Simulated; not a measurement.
# C5H4O3: one molecule under many settings

How do the results and run time of C5H4O3 respond when the settings are drawn wide?

Method: the settings change from run to run; program: unnamed code, Gaussian basis.

### 1 The geometry

An earlier PBE0-D4 in a triple-zeta def2 set relaxation fixed the geometry.

SMILES `O=C(O)c1ccco1`, 12 atoms, charge 0, spin multiplicity 1.

Atoms are counted from 1 here; the program's logs count them from 0.

Bond lengths: O1–C2 1.205 Å, C2–O3 1.341 Å, C2–C4 1.456 Å, O3–H9 0.967 Å, C4–C5 1.361 Å, C4–O8 1.355 Å, C5–C6 1.416 Å, C5–H10 1.078 Å, C6–C7 1.359 Å, C6–H11 1.078 Å, C7–O8 1.341 Å, C7–H12 1.078 Å. Angles: O1–C2–O3 123.5°, O1–C2–C4 123.4°, O3–C2–C4 113.1°, C2–O3–H9 106.0°, C2–C4–C5 129.7°, C2–C4–O8 120.0°, C5–C4–O8 110.2°, C4–C5–C6 106.1°, C4–C5–H10 125.4°, C6–C5–H10 128.5°, C5–C6–C7 105.8°, C5–C6–H11 127.7°, C7–C6–H11 126.5°, C6–C7–O8 111.0°, C6–C7–H12 133.0°, O8–C7–H12 116.0°, C4–O8–C7 106.8°.

As a file:

| atom | x (Å) | y (Å) | z (Å) |
| --- | --- | --- | --- |
| O1 | 2.3951 | -0.3883 | 1.0432 |
| C2 | 1.2086 | -0.3211 | 1.2407 |
| O3 | 0.6493 | -0.4819 | 2.4490 |
| C4 | 0.2346 | -0.0565 | 0.1907 |
| C5 | 0.4258 | 0.1571 | -1.1399 |
| C6 | -0.8612 | 0.3626 | -1.6943 |
| C7 | -1.7325 | 0.2577 | -0.6564 |
| O8 | -1.0858 | 0.0044 | 0.4906 |
| H9 | 1.3794 | -0.6498 | 3.0605 |
| H10 | 1.3807 | 0.1620 | -1.6398 |
| H11 | -1.1117 | 0.5617 | -2.7237 |
| H12 | -2.8052 | 0.3372 | -0.5868 |

### 2 B97/cc-pVTZ-DK

This run has multiplicity 3, restricted open-shell orbitals, relativity set to scalar.

File in.yaml:

```yaml
crystal:
  periodic: [false, false, false]
  atoms:
    - {symbol: O, position_ang: [2.395061, -0.388263, 1.043246]}
    - {symbol: C, position_ang: [1.208623, -0.321072, 1.240722]}
    - {symbol: O, position_ang: [0.649253, -0.481915, 2.448976]}
    - {symbol: C, position_ang: [0.234563, -0.056533, 0.190745]}
    - {symbol: C, position_ang: [0.425827, 0.157068, -1.139943]}
    - {symbol: C, position_ang: [-0.861250, 0.362607, -1.694344]}
    - {symbol: C, position_ang: [-1.732483, 0.257695, -0.656418]}
    - {symbol: O, position_ang: [-1.085794, 0.004360, 0.490578]}
    - {symbol: H, position_ang: [1.379406, -0.649786, 3.060530]}
    - {symbol: H, position_ang: [1.380667, 0.161959, -1.639841]}
    - {symbol: H, position_ang: [-1.111705, 0.561728, -2.723653]}
    - {symbol: H, position_ang: [-2.805170, 0.337153, -0.586800]}
basis:
  gaussian: {orbitals: cc-pVTZ-DK}
magnetization: {spin_polarized: false, initial_magnetization: 2}
hamiltonian: {xc: {name: B97}, pseudopotentials: {relativity: scalar}}
```

On the command line:

```
> dft run in.yaml --threads 2 --pin off --events-out ev --progress --plain --max-ram 32768MiB --backend cuda --devices 0, --max-vram 18GiB
```

What it wrote:

```text
Functional definition: B97
  name "B97"
  cite "Becke, J. Chem. Phys. 107, 8554 (1997) doi:10.1063/1.475007"
  parameter cx = 0.1943
  parameter cx0 = 0.8094
  parameter cx1 = 0.5073
  parameter cx2 = 0.7481
  parameter css0 = 0.1737
  parameter css1 = 2.3487
  parameter css2 = -2.4868
  parameter cos0 = 0.9454
  parameter cos1 = 0.7471
  parameter cos2 = -4.5961
  exchange = spin_sum(e_x_unif_s*poly(b97_u_x, cx0, cx1, cx2)) + cx*exact_x
  correlation = spin_sum(e_c_pw_same_spin*poly(b97_u_same, css0, css1, css2))
      + integral(e_c_pw_opposite_spin*poly(b97_u_opposite, cos0, cos1, cos2))
1566 factors; their error is unknown
mean field evaluation 1: about -11384.3139 eV, gradient 7.1e1 eV
mean field evaluation 2: about -11361.8585 eV, gradient 1.1e2 eV
mean field evaluation 4: about -11393.0577 eV, gradient 1.6e1 eV
mean field evaluation 8: about -11393.7471 eV, gradient 5.5e-1 eV
mean field evaluation 16: about -11393.7297 eV, gradient 3.5e-3 eV
mean field evaluation 32: about -11393.6311 eV, gradient 5.8e0 eV
mean field -11393.72970564 eV, -418.7118437350 hartree, gradient 7.3e-5 eV, S^2 2.000000; 6 other end points of the search recorded, 0 dependent functions left out
reference -11393.72973105 eV, -418.7118446687 hartree; 30, 28 occupied and 266, 268 virtual orbitals, 1566 factors
Total energy: -11393.72973105 eV, -418.7118446687 hartree
Relativity: scalar
```

It took 18 s on 1 × H100 (card shared with other runs) with 2 threads of AMD EPYC 7R13, shared host; peak host memory 1 GiB.

### 3 r2SCAN/def2-SVP

Set apart from the defaults: atoms shaken by 0.03 Å, D3(BJ) dispersion, the search for lower states set to light.

File in.yaml:

```yaml
crystal:
  periodic: [false, false, false]
  atoms:
    - {symbol: O, position_ang: [2.398457, -0.447634, 1.044234]}
    - {symbol: C, position_ang: [1.243219, -0.365702, 1.251307]}
    - {symbol: O, position_ang: [0.693049, -0.476851, 2.413641]}
    - {symbol: C, position_ang: [0.232230, -0.070023, 0.216379]}
    - {symbol: C, position_ang: [0.403912, 0.134624, -1.106926]}
    - {symbol: C, position_ang: [-0.852204, 0.343252, -1.706885]}
    - {symbol: C, position_ang: [-1.714839, 0.247465, -0.666613]}
    - {symbol: O, position_ang: [-1.090710, -0.017568, 0.464134]}
    - {symbol: H, position_ang: [1.361296, -0.634825, 3.081422]}
    - {symbol: H, position_ang: [1.389988, 0.120014, -1.636857]}
    - {symbol: H, position_ang: [-1.060276, 0.551749, -2.766496]}
    - {symbol: H, position_ang: [-2.823949, 0.336014, -0.587719]}
basis:
  gaussian: {orbitals: def2-SVP}
hamiltonian: {xc: {name: r2SCAN}, dispersion: d3bj}
scf: {lower_state_search: light}
```

On the command line:

```
> dft run in.yaml --threads 2 --pin off --events-out ev --progress --plain --max-ram 32768MiB --backend cpu
```

What it wrote (excerpt; [...] marks lines left out):

```text
Warning: the engine holds no damping parameters fitted to this dispersion correction and functional, so the run takes those fitted to r2scan beside the three-body term, which d3bj leaves out (hamiltonian.dispersion, under Limitations)
Functional definition: r2SCAN
  name "r2SCAN"
  cite "Furness, Kaplan, Ning, Perdew & Sun, J. Phys. Chem. Lett. 11, 8208 (2020) doi:10.1021/acs.jpclett.0c02405"
  cite "Furness, Kaplan, Ning, Perdew & Sun, J. Phys. Chem. Lett. 11, 9248 (2020) doi:10.1021/acs.jpclett.0c03077"
  parent r2scan
[...]
1451 factors; their error is unknown
[...]
mean field -11376.15048353 eV, -418.0658192380 hartree, gradient 9.4e-6 eV, S^2 0.000000; 0 other end points of the search recorded, 0 dependent functions left out
reference -11376.15049245 eV, -418.0658195659 hartree; 29, 29 occupied and 103, 103 virtual orbitals, 1451 factors
Total energy: -11376.22815818 eV, -418.0686737286 hartree
```

Run time: 3.2 s. Hardware: 2 threads of AMD EPYC 7R13, shared host.

### 4 B2PLYP/def2-mTZVPP

File in.yaml:

```yaml
crystal:
  periodic: [false, false, false]
  atoms:
    - {symbol: O, position_ang: [2.395061, -0.388263, 1.043246]}
    - {symbol: C, position_ang: [1.208623, -0.321072, 1.240722]}
    - {symbol: O, position_ang: [0.649253, -0.481915, 2.448976]}
    - {symbol: C, position_ang: [0.234563, -0.056533, 0.190745]}
    - {symbol: C, position_ang: [0.425827, 0.157068, -1.139943]}
    - {symbol: C, position_ang: [-0.861250, 0.362607, -1.694344]}
    - {symbol: C, position_ang: [-1.732483, 0.257695, -0.656418]}
    - {symbol: O, position_ang: [-1.085794, 0.004360, 0.490578]}
    - {symbol: H, position_ang: [1.379406, -0.649786, 3.060530]}
    - {symbol: H, position_ang: [1.380667, 0.161959, -1.639841]}
    - {symbol: H, position_ang: [-1.111705, 0.561728, -2.723653]}
    - {symbol: H, position_ang: [-2.805170, 0.337153, -0.586800]}
basis:
  gaussian: {orbitals: def2-mTZVPP}
hamiltonian: {xc: {name: B2PLYP}}
output: {forces: true}
```

The command is unchanged.

What it wrote (excerpt; [...] marks lines left out):

```text
Functional definition: B2PLYP
  name "B2PLYP"
  cite "Grimme, J. Chem. Phys. 124, 034108 (2006) doi:10.1063/1.2148954"
  cite "Becke, Phys. Rev. A 38, 3098 (1988) doi:10.1103/PhysRevA.38.3098"
  cite "Lee, Yang & Parr, Phys. Rev. B 37, 785 (1988) doi:10.1103/PhysRevB.37.785"
[...]
1714 factors; integrals over basis functions are off by at most 1.2e-3 eV
[...]
mean field -11373.29287248 eV, -417.9608039689 hartree, gradient 5.0e-6 eV, S^2 0.000000; 0 other end points of the search recorded, 0 dependent functions left out
8 core orbitals not correlated: weight in the atoms' cores, before any rotation towards them, 1.000 or more for the frozen orbitals, at most 0.000 for the correlated occupied ones
reference -11373.29303447 eV, -417.9608099220 hartree; 21, 21 occupied and 158, 158 virtual orbitals, 1714 factors
second order -43.10580457 eV of doubles, -0.00000000 eV of singles
[...]
Atom 2 at     0.649253    -0.481915     2.448976 Å, force    -0.339450    -0.042076     0.411027 eV/Å
Atom 3 at     0.234563    -0.056533     0.190745 Å, force     0.469624    -0.053602     0.079129 eV/Å
Atom 4 at     0.425827     0.157068    -1.139943 Å, force     0.277137     0.021260    -0.263020 eV/Å
Atom 5 at    -0.861250     0.362607    -1.694344 Å, force    -0.016977     0.058770    -0.329660 eV/Å
Atom 6 at    -1.732483     0.257695    -0.656418 Å, force    -0.703060     0.122491    -0.364373 eV/Å
Atom 7 at    -1.085794     0.004360     0.490578 Å, force    -0.194075    -0.088756     0.609563 eV/Å
Atom 8 at     1.379406    -0.649786     3.060530 Å, force     0.091694    -0.030452     0.130409 eV/Å
Atom 9 at     1.380667     0.161959    -1.639841 Å, force    -0.068060     0.001014     0.027456 eV/Å
Atom 10 at    -1.111705     0.561728    -2.723653 Å, force     0.019705    -0.014036     0.072373 eV/Å
Atom 11 at    -2.805170     0.337153    -0.586800 Å, force     0.099972    -0.009128     0.003977 eV/Å
Dipole moment:    -0.392847     0.062810    -0.169346 e Å
```

Run time: 19 s. Hardware: 2 threads of AMD EPYC 7R13, shared host; peak memory 0.71 GiB.

Largest force 0.801 eV/Å, dipole 2.08 D.

### 5 revPBE0/6-31++G**

Set apart from the defaults: charge -1, multiplicity 2, restricted open-shell orbitals, atoms shaken by 0.15 Å, a grid of angular degree 11.

File in.yaml:

```yaml
crystal:
  periodic: [false, false, false]
  atoms:
    - {symbol: O, position_ang: [2.344375, -0.270882, 0.979211]}
    - {symbol: C, position_ang: [1.229302, -0.469951, 1.468304]}
    - {symbol: O, position_ang: [0.602497, -0.442831, 2.441696]}
    - {symbol: C, position_ang: [0.384897, 0.103327, 0.275525]}
    - {symbol: C, position_ang: [0.413914, 0.498958, -1.430129]}
    - {symbol: C, position_ang: [-0.685346, 0.514443, -1.710573]}
    - {symbol: C, position_ang: [-1.722138, 0.084377, -0.410978]}
    - {symbol: O, position_ang: [-1.356468, -0.089470, 0.353538]}
    - {symbol: H, position_ang: [1.546741, -0.916396, 3.132629]}
    - {symbol: H, position_ang: [1.354070, 0.349800, -1.499525]}
    - {symbol: H, position_ang: [-1.204041, 0.467037, -2.630441]}
    - {symbol: H, position_ang: [-2.818370, 0.281861, -0.614687]}
basis:
  gaussian: {orbitals: "6-31++G**", final_grid: {core_spheres: 5, valence_spheres: 4, degree: 11}}
total_charge: -1
magnetization: {spin_polarized: false, initial_magnetization: 1}
hamiltonian: {xc: {name: revPBE0}}
output: {forces: true}
```

Launched as before.

What it wrote (excerpt; [...] marks lines left out):

```text
Functional definition: revPBE0
  name "revPBE0"
  cite "Zhang & Yang, Phys. Rev. Lett. 80, 890 (1998) doi:10.1103/PhysRevLett.80.890"
  cite "Adamo & Barone, J. Chem. Phys. 110, 6158 (1999) doi:10.1063/1.478522"
  cite "Perdew, Burke & Ernzerhof, Phys. Rev. Lett. 77, 3865 (1996) doi:10.1103/PhysRevLett.77.3865"
[...]
1568 factors; integrals over basis functions are off by at most 1.3e-3 eV
[...]
mean field -11362.50834888 eV, -417.5644800365 hartree, gradient 9.9e-6 eV, S^2 0.750000; 9 other end points of the search recorded, 0 dependent functions left out
[...]
reference -11362.50842657 eV, -417.5644828917 hartree; 30, 29 occupied and 146, 147 virtual orbitals, 1568 factors
Total energy: -11362.50842657 eV, -417.5644828917 hartree
Atom 0 at     2.344375    -0.270882     0.979211 Å, force     2.608795    -1.370839     1.534329 eV/Å
[...]
Atom 2 at     0.602497    -0.442831     2.441696 Å, force    -2.390717    -2.243264    10.863762 eV/Å
Atom 3 at     0.384897     0.103327     0.275525 Å, force     1.665647     0.138780    -0.714075 eV/Å
Atom 4 at     0.413914     0.498958    -1.430129 Å, force    12.001124    -2.004333    11.739306 eV/Å
Atom 5 at    -0.685346     0.514443    -1.710573 Å, force   -20.718851    -0.528519    -5.237567 eV/Å
Atom 6 at    -1.722138     0.084377    -0.410978 Å, force   -42.915424    22.349979   -92.017287 eV/Å
Atom 7 at    -1.356468    -0.089470     0.353538 Å, force    44.503023   -21.155992    90.368224 eV/Å
Atom 8 at     1.546741    -0.916396     3.132629 Å, force    -0.687612     0.034309     1.083998 eV/Å
Atom 9 at     1.354070     0.349800    -1.499525 Å, force     6.681747    -0.265545    -1.763240 eV/Å
Atom 10 at    -1.204041     0.467037    -2.630441 Å, force    -0.613563     0.605014    -1.339942 eV/Å
Atom 11 at    -2.818370     0.281861    -0.614687 Å, force    -0.627437    -0.215162    -0.523298 eV/Å
Dipole moment:    -1.187648     0.362181    -1.715493 e Å
```

Wall time 20 s (2 threads of AMD EPYC 7R13, shared host); peak memory 0.66 GiB.

Largest force 103.964 eV/Å.

### 6 PBE/def2-mTZVPP

This run has D4 dispersion.

File in.yaml:

```yaml
crystal:
  periodic: [false, false, false]
  atoms:
    - {symbol: O, position_ang: [2.395061, -0.388263, 1.043246]}
    - {symbol: C, position_ang: [1.208623, -0.321072, 1.240722]}
    - {symbol: O, position_ang: [0.649253, -0.481915, 2.448976]}
    - {symbol: C, position_ang: [0.234563, -0.056533, 0.190745]}
    - {symbol: C, position_ang: [0.425827, 0.157068, -1.139943]}
    - {symbol: C, position_ang: [-0.861250, 0.362607, -1.694344]}
    - {symbol: C, position_ang: [-1.732483, 0.257695, -0.656418]}
    - {symbol: O, position_ang: [-1.085794, 0.004360, 0.490578]}
    - {symbol: H, position_ang: [1.379406, -0.649786, 3.060530]}
    - {symbol: H, position_ang: [1.380667, 0.161959, -1.639841]}
    - {symbol: H, position_ang: [-1.111705, 0.561728, -2.723653]}
    - {symbol: H, position_ang: [-2.805170, 0.337153, -0.586800]}
basis:
  gaussian: {orbitals: def2-mTZVPP}
hamiltonian: {xc: {name: PBE}, dispersion: d4}
output: {forces: true}
```

The command is unchanged.

What it wrote (excerpt; [...] marks lines left out):

```text
Functional definition: PBE
  name "PBE"
  cite "Perdew, Burke & Ernzerhof, Phys. Rev. Lett. 77, 3865 (1996) doi:10.1103/PhysRevLett.77.3865"
  parent pbe
[...]
1605 factors; their error is unknown
[...]
mean field -11382.19193024 eV, -418.2878383096 hartree, gradient 5.0e-5 eV, S^2 0.000000; 0 other end points of the search recorded, 0 dependent functions left out
[...]
reference -11382.19196626 eV, -418.2878396333 hartree; 29, 29 occupied and 158, 158 virtual orbitals, 1605 factors
Total energy: -11382.48645267 eV, -418.2986618092 hartree
Atom 0 at     2.395061    -0.388263     1.043246 Å, force     1.435957    -0.071049    -0.299386 eV/Å
Atom 1 at     1.208623    -0.321072     1.240722 Å, force    -0.737532     0.128114    -0.373906 eV/Å
Atom 2 at     0.649253    -0.481915     2.448976 Å, force    -0.926178    -0.011733     0.525322 eV/Å
Atom 3 at     0.234563    -0.056533     0.190745 Å, force     0.608589    -0.118912     0.388604 eV/Å
Atom 4 at     0.425827     0.157068    -1.139943 Å, force     0.149357     0.068953    -0.475997 eV/Å
Atom 5 at    -0.861250     0.362607    -1.694344 Å, force     0.208305     0.048998    -0.384303 eV/Å
Atom 6 at    -1.732483     0.257695    -0.656418 Å, force    -0.675155     0.100081    -0.248227 eV/Å
Atom 7 at    -1.085794     0.004360     0.490578 Å, force    -0.427049    -0.114524     0.873825 eV/Å
Atom 8 at     1.379406    -0.649786     3.060530 Å, force     0.446714    -0.103443     0.377758 eV/Å
Atom 9 at     1.380667     0.161959    -1.639841 Å, force     0.241507     0.003500    -0.139793 eV/Å
Atom 10 at    -1.111705     0.561728    -2.723653 Å, force    -0.053442     0.052412    -0.276306 eV/Å
Atom 11 at    -2.805170     0.337153    -0.586800 Å, force    -0.271074     0.017603     0.032408 eV/Å
Dipole moment:    -0.405678     0.060661    -0.150558 e Å
```

Wall time 3.2 s (2 threads of AMD EPYC 7R13, shared host); peak memory 0.28 GiB.

Largest force 1.469 eV/Å, dipole 2.10 D.

### 7 B97/STO-3G

This run has charge -1, multiplicity 2, a grid of angular degree 23.

Changes to in.yaml since step 6:

```diff
@@ -16,4 +16,6 @@
 basis:
-  gaussian: {orbitals: def2-mTZVPP}
-hamiltonian: {xc: {name: PBE}, dispersion: d4}
+  gaussian: {orbitals: STO-3G, final_grid: {core_spheres: 8, valence_spheres: 7, degree: 23}}
+total_charge: -1
+magnetization: {spin_polarized: true, initial_magnetization: 1}
+hamiltonian: {xc: {name: B97}}
 output: {forces: true}
```

The command is unchanged.

What it wrote (excerpt; [...] marks lines left out):

```text
Functional definition: B97
  name "B97"
  cite "Becke, J. Chem. Phys. 107, 8554 (1997) doi:10.1063/1.475007"
[...]
      + integral(e_c_pw_opposite_spin*poly(b97_u_opposite, cos0, cos1, cos2))
639 factors; integrals over basis functions are off by at most 5.0e-5 eV
[...]
mean field -11233.50895324 eV, -412.8238396859 hartree, gradient 2.1e-5 eV, S^2 0.760443; 0 other end points of the search recorded, 0 dependent functions left out
[...]
reference -11233.50896470 eV, -412.8238401068 hartree; 30, 29 occupied and 14, 15 virtual orbitals, 639 factors
Total energy: -11233.50896470 eV, -412.8238401068 hartree
Atom 0 at     2.395061    -0.388263     1.043246 Å, force     8.257996    -0.583781    -0.702567 eV/Å
Atom 1 at     1.208623    -0.321072     1.240722 Å, force    -4.482986     1.202167    -4.744401 eV/Å
Atom 2 at     0.649253    -0.481915     2.448976 Å, force    -5.649295    -0.175989     3.811501 eV/Å
Atom 3 at     0.234563    -0.056533     0.190745 Å, force     3.341730    -0.817183     3.081009 eV/Å
Atom 4 at     0.425827     0.157068    -1.139943 Å, force     0.476658     0.592663    -3.668686 eV/Å
Atom 5 at    -0.861250     0.362607    -1.694344 Å, force     1.217611     0.125549    -1.326903 eV/Å
Atom 6 at    -1.732483     0.257695    -0.656418 Å, force    -3.088152     0.653781    -2.260180 eV/Å
Atom 7 at    -1.085794     0.004360     0.490578 Å, force    -2.415531    -0.674573     5.098449 eV/Å
Atom 8 at     1.379406    -0.649786     3.060530 Å, force     2.774585    -0.546907     1.796153 eV/Å
Atom 9 at     1.380667     0.161959    -1.639841 Å, force     0.387658     0.026209    -0.343553 eV/Å
Atom 10 at    -1.111705     0.561728    -2.723653 Å, force    -0.128985     0.125202    -0.660286 eV/Å
Atom 11 at    -2.805170     0.337153    -0.586800 Å, force    -0.691290     0.072861    -0.080535 eV/Å
Dipole moment:    -0.174503    -0.022163     0.214643 e Å
```

Run time: 1.5 s. Hardware: 2 threads of AMD EPYC 7R13, shared host.

Largest force 8.308 eV/Å, ⟨S²⟩ 0.760.

### 8 wB97X-V/cc-pVTZ

Options: density fitting with cc-pVTZ-jkfit, relativity set to scalar.

Changes to in.yaml since step 7:

```diff
@@ -16,6 +16,4 @@
 basis:
-  gaussian: {orbitals: STO-3G, final_grid: {core_spheres: 8, valence_spheres: 7, degree: 23}}
-total_charge: -1
-magnetization: {spin_polarized: true, initial_magnetization: 1}
-hamiltonian: {xc: {name: B97}}
+  gaussian: {orbitals: cc-pVTZ, fitting: {mean_field: cc-pVTZ-jkfit}}
+hamiltonian: {xc: {name: wB97X-V}, pseudopotentials: {relativity: scalar}}
 output: {forces: true}
```

On the command line:

```
> dft run in.yaml --threads 2 --pin off --events-out ev --progress --plain --max-ram 32768MiB --backend cuda --devices 0, --max-vram 18GiB
```

What it wrote (excerpt; [...] marks lines left out):

```text
Functional definition: wB97X-V
  name "wB97X-V"
  cite "Mardirossian & Head-Gordon, Phys. Chem. Chem. Phys. 16, 9904 (2014) doi:10.1039/C3CP54374A"
  cite "Becke, J. Chem. Phys. 107, 8554 (1997) doi:10.1063/1.475007"
  cite "Vydrov & Van Voorhis, J. Chem. Phys. 133, 244103 (2010) doi:10.1063/1.3521275"
[...]
      + integral(e_c_pw_opposite_spin*poly(b97_u_opposite, cos0, cos1)) + vv10(b, c)
752 factors; integrals over basis functions are off by at most 7.1e-1 eV
752 factors; integrals over basis functions are off by at most 3.7e-7 eV
[...]
mean field -11397.29142215 eV, -418.8427344026 hartree, gradient 3.7e-5 eV, S^2 0.000000; 0 other end points of the search recorded, 0 dependent functions left out
[...]
reference -11397.29142033 eV, -418.8427343355 hartree; 29, 29 occupied and 267, 267 virtual orbitals, 752 factors
Total energy: -11397.29142033 eV, -418.8427343355 hartree
[...]
Atom 2 at     0.649253    -0.481915     2.448976 Å, force    -0.069383    -0.032169     0.220092 eV/Å
Atom 3 at     0.234563    -0.056533     0.190745 Å, force    -0.024181     0.076023    -0.427079 eV/Å
Atom 4 at     0.425827     0.157068    -1.139943 Å, force     0.264679    -0.057106     0.196469 eV/Å
Atom 5 at    -0.861250     0.362607    -1.694344 Å, force    -0.273576     0.041150    -0.100591 eV/Å
Atom 6 at    -1.732483     0.257695    -0.656418 Å, force    -0.096457     0.051163    -0.251447 eV/Å
Atom 7 at    -1.085794     0.004360     0.490578 Å, force    -0.097567    -0.050158     0.338476 eV/Å
Atom 8 at     1.379406    -0.649786     3.060530 Å, force    -0.018082     0.003576    -0.012430 eV/Å
Atom 9 at     1.380667     0.161959    -1.639841 Å, force     0.027427    -0.001712    -0.003875 eV/Å
Atom 10 at    -1.111705     0.561728    -2.723653 Å, force    -0.011444     0.004374    -0.018871 eV/Å
Atom 11 at    -2.805170     0.337153    -0.586800 Å, force    -0.020813     0.001522     0.002054 eV/Å
Dipole moment:    -0.389978     0.057437    -0.139646 e Å
```

Wall time 9 s (1 × H100 (card shared with other runs) with 2 threads of AMD EPYC 7R13, shared host); peak host memory 0.86 GiB.

Largest force 0.434 eV/Å, dipole 2.01 D.

(Continued in part 2 of 2.)
